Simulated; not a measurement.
# Ti2Ga3: a trial structure relaxed, part 2 of 2

Aim: relax Ti2Ga3 from this start, structure reported for this formula (P4/m, No. 83), and see where it ends.

DFT r2SCAN, scalar-relativistic, plane waves, PAW. Earlier steps stand in the parts before.

## 3. The relaxation

Contents of input.yaml:

```yaml
crystal:
  lattice:
    - [6.284, 0.0, 0.0]
    - [0.0, 6.284, 0.0]
    - [0.0, 0.0, 4.01]
  atoms:
    - { symbol: Ti, position: [0.309, 0.125, 0.5] }
    - { symbol: Ti, position: [0.875, 0.309, 0.5] }
    - { symbol: Ti, position: [0.691, 0.875, 0.5] }
    - { symbol: Ti, position: [0.125, 0.691, 0.5] }
    - { symbol: Ga, position: [0.0, 0.0, 0.0] }
    - { symbol: Ga, position: [0.5, 0.5, 0.5] }
    - { symbol: Ga, position: [0.186, 0.391, 0.0] }
    - { symbol: Ga, position: [0.609, 0.186, 0.0] }
    - { symbol: Ga, position: [0.814, 0.609, 0.0] }
    - { symbol: Ga, position: [0.391, 0.814, 0.0] }
basis:
  ecutwfc: 500
kpoints:
  mp_grid: { grid: [6, 6, 10] }
hamiltonian:
  xc: r2scan
scf:
  occupations: { method: gaussian, width: 0.1 }
output:
  forces: true
  stress: true
  eigenvalues: true
relax:
  adjacent_minimum: "off"
  f_tol: 0.01
  max_steps: 80
  cell: { stress_tol: 0.05 }
```

The run is started by

```console
> dft run input.yaml --threads 4 --pin off --max-ram 10240MiB --backend cpu --events-out ev --progress --plain --runs-dir out
```

The log of the run:

```text
Warning: RAYON_NUM_THREADS=4 ignored (pool sized by the plan → 4); use --threads N
Engine: dft, x86_64-unknown-linux-gnu
Pseudopotentials: kind: paw
Pseudopotential: Ti, paw, valence charge 12, recommended cutoff 500 eV (meta_gga), Ti.paw
Pseudopotential: Ga, paw, valence charge 13, recommended cutoff 500 eV (meta_gga), Ga.paw
Functional definition: r2SCAN
  parameter k0 = 0.174
  parameter k1 = 0.065
  parameter a1 = 4.9479
  exchange = r2scan_x(k0 = k0, k1 = k1, a1 = a1)
  correlation = r2scan_c
Crystal: 10 atoms, lattice volume = 158.350 Å³
Basis set: ecut = 500 eV, 4059 PW (Γ), exchange–correlation on 192×192×120 points (64 copies of the dense FFT grid, shifted against one another)
Bands: 76, of which v1, the nominal top of the filled ones, is band 63 counted from 1 (62 counted from 0)
Symmetry: 8 space group operations
Space group: P4/m (ITA 83), of the structure as read, at distance tolerance 5.4e-5 Å
k-points: 66 of 360
Non-local potential: Ti, projectors of the file, l = 0: 3, l = 1: 2, l = 2: 3, l = 3: 1
Non-local potential: Ga, projectors of the file, l = 0: 2, l = 1: 2, l = 2: 3, l = 3: 1
PAW form: soft (Blöchl's): semilocal exchange-correlation on the pseudo side does not see the compensation charge
PAW frozen core: Ti, regenerated for the run's functional (the file was generated under x = pbe(κ = 0.804, μ = 0.2195149727645171), c = pbe(β = 0.06672455060314922))
PAW frozen core: Ga, regenerated for the run's functional (the file was generated under x = pbe(κ = 0.804, μ = 0.2195149727645171), c = pbe(β = 0.06672455060314922))
PAW one-centre angular grid: Ti, 590 points (default); XC on 160 Gauss nodes
PAW one-centre angular grid: Ga, 590 points (default); XC on 160 Gauss nodes
Initial density: superposition of atomic densities (neutral atoms: chi_scale 0, normalization atom), corrected by the library's trained network
Initial wavefunctions: pseudopotential atomic-orbital guess
Functional: x = r2scan, c = r2scan; τ floored in thin density (d = 2e-4 eV/Å³)
SCF iter   1: F=—  HF=-32764.102882 eV  |F-HF|=—  |Δ(HF+E_count)|=         —  Δρ=1.65e-2  dr2=5.02e-1  dr2_τ=5.77e-2  ethr=1.77e-3  ⟨swp⟩=5.9  Hψ=20248  notcnv=0
preconditioner: auto → Kerker (q_TF=auto, 2.626 Å⁻¹)  [metal: Δε(μ)=0.006 eV  Ē_g=13.137 eV  σ=0.100 eV  W_gap=0.04  n_scr=46 (ndim 8)  ℏωp=28.6 eV  f_vac=0.000  D(μ)=5.55/eV (n_scr^D=38)]
SCF iter   2: F=—  HF=-32764.172974 eV  |F-HF|=—  |Δ(HF+E_count)|=   7.01e-2  Δρ=4.03e-3  dr2=1.39e-2  dr2_τ=6.96e-3  ethr=3.99e-4  ⟨swp⟩=2.8  Hψ=10344  notcnv=0  defer=343
SCF iter   3: F=—  HF=-32764.174846 eV  |F-HF|=—  |Δ(HF+E_count)|=   1.87e-3  Δρ=3.08e-3  dr2=8.40e-3  dr2_τ=4.30e-4  ethr=1.10e-5  ⟨swp⟩=2.0  Hψ=8217  notcnv=0  defer=343
SCF iter   4: F=—  HF=-32764.177334 eV  |F-HF|=—  |Δ(HF+E_count)|=   2.49e-3  Δρ=7.34e-4  dr2=9.53e-4  dr2_τ=5.96e-5  ethr=6.67e-6  ⟨swp⟩=2.0  Hψ=7925  notcnv=0  defer=343
SCF iter   5: F=—  HF=-32764.177081 eV  |F-HF|=—  |Δ(HF+E_count)|=   2.54e-4  Δρ=3.17e-4  dr2=2.62e-4  dr2_τ=3.43e-6  ethr=7.56e-7  ⟨swp⟩=2.0  Hψ=7795  notcnv=0  defer=343
SCF iter   6: F=—  HF=-32764.177141 eV  |F-HF|=—  |Δ(HF+E_count)|=   6.04e-5  Δρ=7.40e-5  dr2=2.33e-5  dr2_τ=4.24e-7  ethr=2.08e-7  ⟨swp⟩=3.0  Hψ=8163  notcnv=0  defer=343
SCF iter   7: F=—  HF=-32764.177151 eV  |F-HF|=—  |Δ(HF+E_count)|=   9.50e-6  Δρ=2.98e-5  dr2=2.65e-6  dr2_τ=4.45e-8  ethr=1.85e-8  ⟨swp⟩=2.0  Hψ=7829  notcnv=0  defer=343
SCF iter   8: F=—  HF=-32764.177151 eV  |F-HF|=—  |Δ(HF+E_count)|=   4.48e-7  Δρ=2.19e-5  dr2=9.05e-7  dr2_τ=1.52e-8  ethr=2.10e-9  ⟨swp⟩=2.0  Hψ=7793  notcnv=0  defer=343
SCF iter   9: F=-32764.177151 eV  HF=-32764.177151 eV  |F-HF|=2.01e-8  |Δ(HF+E_count)|=   4.40e-7  Δρ=6.71e-6  dr2=7.65e-8  dr2_τ=3.07e-9  ethr=7.94e-11  ⟨swp⟩=8.4  Hψ=23979  notcnv=0
SCF 1 converged in 9 iterations: F = -32764.177151 eV  dr2 = 7.65e-8
relax step   1: F+E_penalty+E_count = -32764.17715067 eV  Δ(F+E_penalty+E_count) = +0.000e0 eV  max|allowed force component| = 2.385e-1 eV/Å  Δτ_max = 0.0000 Å  P = -2.566 GPa  Ω = 158.350 Å³  (9 SCF iters, dr2 threshold 1.00e-7 eV, accepted)
Crystal: 10 atoms, lattice volume = 152.515 Å³
Basis set: ecut = 500 eV, 3883 PW (Γ), exchange–correlation on 192×192×120 points (64 copies of the dense FFT grid, shifted against one another)
Initial density: handed on by an earlier stage of this run
Initial wavefunctions: those handed on with the density
iter 1 solved again at ethr=1.39e-4 eV; its pass at ethr=3.10e-3 eV (dr2=1.75e-1 eV) is discarded
SCF iter   1: F=—  HF=-32763.537949 eV  |F-HF|=—  |Δ(HF+E_count)|=         —  Δρ=9.49e-3  dr2=1.76e-1  dr2_τ=1.06e0  ethr=1.39e-4  ⟨swp⟩=1.0  Hψ=23482  notcnv=0
preconditioner: auto → Kerker (q_TF=auto, 2.643 Å⁻¹)  [metal: Δε(μ)=0.017 eV  Ē_g=12.827 eV  σ=0.100 eV  W_gap=0.09  n_scr=46 (ndim 8)  ℏωp=29.2 eV  f_vac=0.000  D(μ)=4.94/eV (n_scr^D=38)]
SCF iter   2: F=—  HF=-32764.219245 eV  |F-HF|=—  |Δ(HF+E_count)|=   6.81e-1  Δρ=5.12e-3  dr2=7.86e-2  dr2_τ=1.33e-3  ethr=1.39e-4  ⟨swp⟩=2.0  Hψ=10033  notcnv=0
SCF iter   3: F=—  HF=-32764.212370 eV  |F-HF|=—  |Δ(HF+E_count)|=   6.87e-3  Δρ=1.57e-3  dr2=1.20e-2  dr2_τ=3.26e-4  ethr=6.24e-5  ⟨swp⟩=2.0  Hψ=5841  notcnv=0
SCF iter   4: F=—  HF=-32764.210640 eV  |F-HF|=—  |Δ(HF+E_count)|=   1.73e-3  Δρ=8.14e-4  dr2=9.62e-4  dr2_τ=4.49e-5  ethr=9.49e-6  ⟨swp⟩=3.0  Hψ=8533  notcnv=0
SCF iter   5: F=—  HF=-32764.210685 eV  |F-HF|=—  |Δ(HF+E_count)|=   4.53e-5  Δρ=3.96e-4  dr2=3.44e-4  dr2_τ=1.08e-5  ethr=7.63e-7  ⟨swp⟩=2.0  Hψ=8136  notcnv=0
SCF iter   6: F=—  HF=-32764.210589 eV  |F-HF|=—  |Δ(HF+E_count)|=   9.62e-5  Δρ=1.24e-4  dr2=2.70e-5  dr2_τ=7.15e-7  ethr=2.73e-7  ⟨swp⟩=2.0  Hψ=8124  notcnv=0
SCF iter   7: F=—  HF=-32764.210595 eV  |F-HF|=—  |Δ(HF+E_count)|=   5.98e-6  Δρ=3.87e-5  dr2=2.38e-6  dr2_τ=4.53e-8  ethr=2.14e-8  ⟨swp⟩=2.0  Hψ=8119  notcnv=0
SCF iter   8: F=-32764.210595 eV  HF=-32764.210596 eV  |F-HF|=4.66e-7  |Δ(HF+E_count)|=   1.07e-6  Δρ=1.49e-5  dr2=2.77e-7  dr2_τ=6.66e-9  ethr=7.94e-10  ⟨swp⟩=5.9  Hψ=20654  notcnv=0
SCF 2 converged in 8 iterations: F = -32764.210595 eV  dr2 = 2.77e-7
relax step   2: F+E_penalty+E_count = -32764.21059524 eV  Δ(F+E_penalty+E_count) = -3.344e-2 eV  max|allowed force component| = 3.337e-1 eV/Å  Δτ_max = 0.0656 Å  P = +1.880 GPa  Ω = 152.515 Å³  energy of the carried Pulay correction = +3.327e-3 eV  (8 SCF iters, dr2 threshold 1.00e-6 eV, accepted)
Crystal: 10 atoms, lattice volume = 155.091 Å³
Basis set: ecut = 500 eV, 3955 PW (Γ), exchange–correlation on 192×192×120 points (64 copies of the dense FFT grid, shifted against one another)
iter 1 solved again at ethr=5.35e-5 eV; its pass at ethr=3.10e-3 eV (dr2=6.74e-2 eV) is discarded
SCF iter   1: F=—  HF=-32764.115185 eV  |F-HF|=—  |Δ(HF+E_count)|=         —  Δρ=4.67e-3  dr2=6.63e-2  dr2_τ=2.32e-1  ethr=5.35e-5  ⟨swp⟩=1.0  Hψ=20444  notcnv=0
preconditioner: auto → Kerker (q_TF=auto, 2.635 Å⁻¹)  [metal: Δε(μ)=0.011 eV  Ē_g=12.906 eV  σ=0.100 eV  W_gap=0.06  n_scr=46 (ndim 8)  ℏωp=28.9 eV  f_vac=0.000  D(μ)=5.35/eV (n_scr^D=38)]
SCF iter   2: F=—  HF=-32764.245084 eV  |F-HF|=—  |Δ(HF+E_count)|=   1.30e-1  Δρ=2.30e-3  dr2=2.21e-2  dr2_τ=3.60e-4  ethr=5.26e-5  ⟨swp⟩=2.0  Hψ=9585  notcnv=0
SCF iter   3: F=—  HF=-32764.242918 eV  |F-HF|=—  |Δ(HF+E_count)|=   2.17e-3  Δρ=8.68e-4  dr2=5.08e-3  dr2_τ=4.57e-5  ethr=1.75e-5  ⟨swp⟩=2.0  Hψ=5747  notcnv=0
SCF iter   4: F=—  HF=-32764.241984 eV  |F-HF|=—  |Δ(HF+E_count)|=   9.34e-4  Δρ=4.13e-4  dr2=4.08e-4  dr2_τ=9.49e-6  ethr=4.03e-6  ⟨swp⟩=2.1  Hψ=7971  notcnv=0
SCF iter   5: F=—  HF=-32764.241890 eV  |F-HF|=—  |Δ(HF+E_count)|=   9.44e-5  Δρ=2.43e-4  dr2=8.67e-5  dr2_τ=4.52e-6  ethr=3.24e-7  ⟨swp⟩=2.0  Hψ=8135  notcnv=0
SCF iter   6: F=—  HF=-32764.241899 eV  |F-HF|=—  |Δ(HF+E_count)|=   9.55e-6  Δρ=4.99e-5  dr2=4.12e-6  dr2_τ=1.56e-7  ethr=6.88e-8  ⟨swp⟩=3.0  Hψ=9212  notcnv=0
SCF iter   7: F=-32764.241901 eV  HF=-32764.241901 eV  |F-HF|=2.66e-7  |Δ(HF+E_count)|=   1.97e-6  Δρ=1.99e-5  dr2=6.06e-7  dr2_τ=9.39e-9  ethr=7.94e-10  ⟨swp⟩=6.1  Hψ=21561  notcnv=0
SCF 3 converged in 7 iterations: F = -32764.241901 eV  dr2 = 6.06e-7
relax step   3: F+E_penalty+E_count = -32764.24190091 eV  Δ(F+E_penalty+E_count) = -3.131e-2 eV  max|allowed force component| = 3.243e-2 eV/Å  Δτ_max = 0.0304 Å  P = -0.172 GPa  Ω = 155.091 Å³  energy of the carried Pulay correction = +1.843e-3 eV  (7 SCF iters, dr2 threshold 1.00e-6 eV, accepted)
[... 10 lines left out ...]
relax step   4: F+E_penalty+E_count = -32764.24239176 eV  Δ(F+E_penalty+E_count) = -4.909e-4 eV  max|allowed force component| = 7.592e-3 eV/Å  Δτ_max = 0.0027 Å  P = -0.016 GPa  Ω = 154.908 Å³  energy of the carried Pulay correction = +1.948e-3 eV  (6 SCF iters, dr2 threshold 1.20e-7 eV, accepted)
Initial wavefunctions: pseudopotential atomic-orbital guess (no wavefunctions were taken with the density)
iter 1 solved again at ethr=3.42e-9 eV; its pass at ethr=3.10e-3 eV (dr2=4.31e-6 eV) is discarded
SCF iter   1: F=—  HF=-32764.240547 eV  |F-HF|=—  |Δ(HF+E_count)|=         —  Δρ=4.76e-5  dr2=7.14e-7  dr2_τ=3.19e-6  ethr=3.42e-9  ⟨swp⟩=3.2  Hψ=34774  notcnv=0
preconditioner: auto → Kerker (q_TF=auto, 2.636 Å⁻¹)  [metal: Δε(μ)=0.013 eV  Ē_g=12.857 eV  σ=0.100 eV  W_gap=0.07  n_scr=46 (ndim 8)  ℏωp=28.9 eV  f_vac=0.000  D(μ)=5.11/eV (n_scr^D=38)]
SCF iter   2: F=—  HF=-32764.240548 eV  |F-HF|=—  |Δ(HF+E_count)|=   1.42e-6  Δρ=3.24e-5  dr2=5.72e-7  dr2_τ=1.25e-7  ethr=5.67e-10  ⟨swp⟩=2.0  Hψ=8132  notcnv=0
SCF iter   3: F=—  HF=-32764.240549 eV  |F-HF|=—  |Δ(HF+E_count)|=   1.89e-7  Δρ=7.79e-6  dr2=4.54e-8  dr2_τ=1.35e-8  ethr=4.54e-10  ⟨swp⟩=2.0  Hψ=8004  notcnv=0
SCF iter   4: F=—  HF=-32764.240549 eV  |F-HF|=—  |Δ(HF+E_count)|=   5.12e-8  Δρ=1.92e-6  dr2=8.78e-9  dr2_τ=7.38e-10  ethr=3.61e-11  ⟨swp⟩=2.0  Hψ=8143  notcnv=0
SCF iter   5: F=—  HF=-32764.240549 eV  |F-HF|=—  |Δ(HF+E_count)|=   3.87e-9  Δρ=8.59e-7  dr2=1.96e-9  dr2_τ=2.82e-11  ethr=6.97e-12  ⟨swp⟩=2.0  Hψ=8129  notcnv=0
SCF iter   6: F=—  HF=-32764.240549 eV  |F-HF|=—  |Δ(HF+E_count)|=   1.34e-9  Δρ=3.42e-7  dr2=3.01e-10  dr2_τ=8.75e-12  ethr=1.55e-12  ⟨swp⟩=2.0  Hψ=8120  notcnv=0
SCF iter   7: F=-32764.240549 eV  HF=-32764.240549 eV  |F-HF|=1.09e-11  |Δ(HF+E_count)|=  7.28e-12  Δρ=1.36e-7  dr2=1.46e-11  dr2_τ=1.29e-12  ethr=1.00e-12  ⟨swp⟩=4.0  Hψ=17868  notcnv=0
SCF 5 converged in 7 iterations: F = -32764.240549 eV  dr2 = 1.46e-11
relax step   5: F+E_penalty+E_count = -32764.24054858 eV  Δ(F+E_penalty+E_count) = +1.843e-3 eV  max|allowed force component| = 7.577e-3 eV/Å  Δτ_max = 0.0000 Å  P = -0.027 GPa  Ω = 154.908 Å³  stress off target by 4.08e-2 GPa  SCF on the basis re-selected at this cell (its energy is not comparable with the rows above)  (7 SCF iters)
basis re-selected at this cell: Δ(F+E_penalty+E_count) = +1.843e-3 eV, ΔP = -0.011 GPa vs the last step (what re-selecting the basis moved, of the pressure what is left beyond the Pulay correction that the steps carried, after the strain that the cell walked since its last selection, with what the two solves' SCF thresholds leave and, on support functions, any second-order correction that the steps lacked; it is no measure of the basis error at this ecutwfc). This SCF's stress stands 4.08e-2 GPa from its target on what of the cell is left free (relax.cell.stress_tol is 5.00e-2 GPa) and its largest allowed force component is 7.58e-3 eV/Å (relax.f_tol is 1.00e-2 eV/Å): within both
SCF converged after 7 iterations
Free energy (F): -32764.240549 eV
Harris-Foulkes:  -32764.240549 eV  (|F-HF|=1.09e-11)
Internal energy: -32764.215001 eV  (E = F + TS)
E sigma→0 (E₀):  -32764.227775 eV
Entropy (-TS):   -0.025548 eV (-2.555 meV/atom)
Fermi energy:    13.448013 eV
--- Per-component energies (eV) ---
  E_band       = -642.784449
  E_kinetic    = 1792.404348
  E_local      = -12901.112328  (includes V_loc(G=0)·N_el)
  E_nonlocal   = 2580.768230
  E_hartree    = 5988.959081
  E_xc         = -754.991760
  E_vxc        = -902.942179  (∫ρ·V_xc dr)
  E_paw        = -16237.002860  (= ΣΔE_a)
  E_vpaw       = -3246.799838  (= ΣTr[D̂ρ^β])
  E_aug_tail   = 0.000124  (compensation charges beyond the density's cutoff)
  E_vtau       = 56.978756  (kinetic-family band-sum trace: ∫τ·v_τ [+ j·A + Jᵃ·Aᵃ] dr)
  E_ewald      = -13228.307589
  E_core_change = -4.932248  (= ΣΔE_core)
  E_smearing   = -0.025548  (= −TS)
  E_closure    = 0.000000  (closes the sum)
  Σ components = -32764.240549   (vs F -32764.240549, Δ=0.00e0)
--- Forces (eV/Å), atoms counted from 1 ---
  atom   1  Ti     0.00285332     0.00163327     0.00000000
  atom   2  Ti    -0.00163327     0.00285332     0.00000000
  atom   3  Ti    -0.00285332    -0.00163327     0.00000000
  atom   4  Ti     0.00163327    -0.00285332     0.00000000
  atom   5  Ga     0.00000000     0.00000000     0.00000000
  atom   6  Ga    -0.00000000    -0.00000000     0.00000000
  atom   7  Ga    -0.00757725     0.00490168     0.00000000
  atom   8  Ga    -0.00490168    -0.00757725     0.00000000
  atom   9  Ga     0.00757725    -0.00490168     0.00000000
  atom  10  Ga     0.00490168     0.00757725     0.00000000
  max |Σ_I F_I| component: 4.34e-18 eV/Å
--- Stress (GPa, compression-positive) ---
       -0.040783       0.000000       0.000000
       -0.000000      -0.040783       0.000000
        0.000000       0.000000       0.001067
  P = ⅓ Tr σ = -0.0268 GPa (-0.268 kbar)
--- Band table (eV; the first three rows and the last of 66) ---
  k-point 0: bands = ["-45.7432", "-45.7000", "-45.7000", "-45.6979", "-21.0827", "-21.0586", "-21.0375", "-21.0375", "-21.0356", "-21.0306", "-20.9782", "-20.9782", "-20.8383", "-20.8083", "-20.7227", "-20.7227", "-2.0388", "-1.9214", "-1.9193", "-1.9193", "-1.8555", "-1.8143", "-1.7973", "-1.7955", "-1.7913", "-1.7906", "-1.7906", "-1.7848", "-1.7697", "-1.7414", "-1.7414", "-1.7154", "-1.7022", "-1.7022", "-1.6836", "-1.6644", "-1.6405", "-1.6143", "-1.6143", "-1.5798", "-1.5717", "-1.5678", "-1.5678", "-1.5261", "-1.5261", "-1.5137", "2.0313", "5.7181", "6.2904", "6.2904", "6.3335", "9.0146", "10.0869", "10.0869", "10.6724", "11.7052", "11.7618", "11.9260", "12.4533", "12.8000", "12.8000", "12.9325", "12.9325", "13.0590", "14.5006", "14.6195", "14.8098", "14.8098", "14.9899", "15.2623", "15.3326", "15.3326", "15.6531", "15.8070", "16.7910", "16.8441"]
  k-point 1: bands = ["-45.7431", "-45.6999", "-45.6999", "-45.6979", "-21.0851", "-21.0583", "-21.0392", "-21.0392", "-21.0373", "-21.0302", "-20.9779", "-20.9779", "-20.8382", "-20.8082", "-20.7226", "-20.7226", "-2.0371", "-1.9178", "-1.9178", "-1.9144", "-1.8534", "-1.8139", "-1.8096", "-1.7976", "-1.7942", "-1.7879", "-1.7879", "-1.7807", "-1.7565", "-1.7438", "-1.7438", "-1.7250", "-1.7004", "-1.7004", "-1.6833", "-1.6541", "-1.6440", "-1.6141", "-1.6141", "-1.5774", "-1.5715", "-1.5699", "-1.5699", "-1.5287", "-1.5287", "-1.5149", "2.1336", "5.7744", "6.3608", "6.3726", "6.3726", "8.9266", "10.1365", "10.1365", "10.7072", "10.8315", "11.7350", "11.9177", "12.4004", "12.4004", "12.9516", "13.0731", "13.1793", "13.1793", "14.0595", "14.8363", "14.8867", "14.8902", "14.8902", "15.2587", "15.2587", "15.3260", "15.9236", "15.9489", "16.8295", "16.8357"]
  k-point 2: bands = ["-45.7428", "-45.6997", "-45.6997", "-45.6977", "-21.0912", "-21.0576", "-21.0436", "-21.0436", "-21.0414", "-21.0292", "-20.9773", "-20.9773", "-20.8379", "-20.8080", "-20.7224", "-20.7224", "-2.0327", "-1.9130", "-1.9130", "-1.8950", "-1.8488", "-1.8315", "-1.8134", "-1.8002", "-1.7938", "-1.7824", "-1.7824", "-1.7729", "-1.7491", "-1.7491", "-1.7424", "-1.7393", "-1.6958", "-1.6958", "-1.6825", "-1.6545", "-1.6343", "-1.6140", "-1.6140", "-1.5798", "-1.5798", "-1.5710", "-1.5708", "-1.5309", "-1.5309", "-1.5185", "2.4342", "5.9255", "6.4314", "6.6072", "6.6072", "8.4466", "10.1205", "10.2616", "10.2616", "10.8078", "11.4409", "11.6715", "11.8365", "11.8365", "13.1027", "13.1934", "13.3505", "13.3505", "13.6527", "14.7370", "15.0010", "15.0010", "15.1704", "15.1704", "15.2496", "15.4311", "16.1641", "16.1702", "16.5770", "16.5770"]
  k-point 65: bands = ["-45.7201", "-45.7195", "-45.7195", "-45.6789", "-21.0788", "-21.0788", "-21.0777", "-21.0343", "-21.0190", "-21.0082", "-21.0082", "-20.9486", "-20.8493", "-20.8493", "-20.7591", "-20.6810", "-1.9291", "-1.9234", "-1.9234", "-1.9006", "-1.8492", "-1.8280", "-1.8214", "-1.8153", "-1.8153", "-1.8036", "-1.7805", "-1.7805", "-1.7710", "-1.7710", "-1.7343", "-1.7195", "-1.6742", "-1.6684", "-1.6606", "-1.6606", "-1.6142", "-1.6138", "-1.6138", "-1.6074", "-1.5951", "-1.5948", "-1.5948", "-1.5474", "-1.5403", "-1.4134", "5.4268", "5.4857", "5.5063", "5.5063", "6.2789", "8.9501", "8.9501", "9.7288", "10.9762", "10.9762", "11.1137", "12.1956", "12.5257", "12.6282", "12.6282", "12.7050", "12.8604", "12.8604", "12.9848", "14.7931", "14.7931", "14.8610", "15.3036", "15.3295", "15.3295", "15.3353", "15.5846", "15.9626", "16.3118", "16.8198"]
--- Relaxed structure (4 steps of the walk, 4 accepted, 1 SCFs on fresh bases) ---
  F+E_penalty+E_count = -32764.24054858 eV   max|allowed force component| = 7.577e-3 eV/Å   (the final SCF, on the basis selected at the relaxed cell)
  cell:  # Å, volume = 154.9076 Å³
    - [6.241584279618852, -7.829591994038748e-34, 0.0]
    - [-1.677769713008303e-33, 6.241584279618852, 0.0]
    - [0.0, 0.0, 3.976335330158746]
  atoms:
    - { symbol: Ti, position: [0.3036572220777948, 0.12735168032543898, 0.5] }
    - { symbol: Ti, position: [0.872648319674561, 0.3036572220777948, 0.5] }
    - { symbol: Ti, position: [0.6963427779222051, 0.872648319674561, 0.5] }
    - { symbol: Ti, position: [0.12735168032543898, 0.6963427779222051, 0.5] }
    - { symbol: Ga, position: [-1.0697093363160608e-19, -1.466536993336518e-19, 0.0] }
    - { symbol: Ga, position: [0.5000000000000001, 0.5000000000000001, 0.5] }
    - { symbol: Ga, position: [0.18258473266857633, 0.395815859804708, 0.0] }
    - { symbol: Ga, position: [0.604184140195292, 0.18258473266857633, 0.0] }
    - { symbol: Ga, position: [0.8174152673314238, 0.604184140195292, 0.0] }
    - { symbol: Ga, position: [0.395815859804708, 0.8174152673314238, 0.0] }
```

Wall time 2.2 min (4 threads of Intel Xeon Platinum 8375C at 2.90GHz (Ice Lake), shared host); peak memory 1.4 GiB.

Step by step:

| step | energy from step 1 (eV/cell) | largest force component (eV/Å) | pressure (GPa) | volume (Å³) |
| --- | --- | --- | --- | --- |
| 1 | 0.0000 | 0.2385 | -2.57 | 158.35 |
| 2 | -0.0334 | 0.3337 | 1.88 | 152.52 |
| 3 | -0.0648 | 0.0324 | -0.17 | 155.09 |
| 4 | -0.0652 | 0.0076 | -0.02 | 154.91 |
| 5 | -0.0634 | 0.0076 | -0.03 | 154.91 |

Step 1 is the start. Step 5 repeats the geometry before it on a plane-wave basis chosen anew for that cell, so its energy need not be comparable with the rows above.

|  | before | after | change |
| --- | --- | --- | --- |
| a (Å) | 6.284 | 6.242 | -0.7 % |
| b (Å) | 6.284 | 6.242 | -0.7 % |
| c (Å) | 4.010 | 3.976 | -0.8 % |
| volume (Å³/atom) | 15.83 | 15.49 | -2.2 % |
| shortest distance (Å) | 2.645 | 2.624 | -0.8 % |
| space group (0.01 Å) | P4/m | P4/m | same |

Forces and stress were held to the start's 8 operations: a distortion of lower symmetry was not tested.

## 4. Results

The summary covers parts 1 to 2. Changes of volume or cell count from the first structure of part 1.

Formation energies count from the elements, computed with the same settings in runs not shown here.

| quantity | value |
| --- | --- |
| cell | a = 6.242 Å, b = 6.242 Å, c = 3.976 Å, α = 90.00°, β = 90.00°, γ = 90.00° |
| space group | P4/m (No. 83) |
| volume | 15.49 Å³/atom |
| gap on the mesh | none (metal) |
| formation energy from the elements | -0.514 eV/atom |

What this shows: The space group stayed P4/m, and from the first guess the volume went from 15.83 to 15.49 Å³/atom. With -0.51 eV/atom it lies under the elements, which doesn't yet make it stable against other compounds of them.
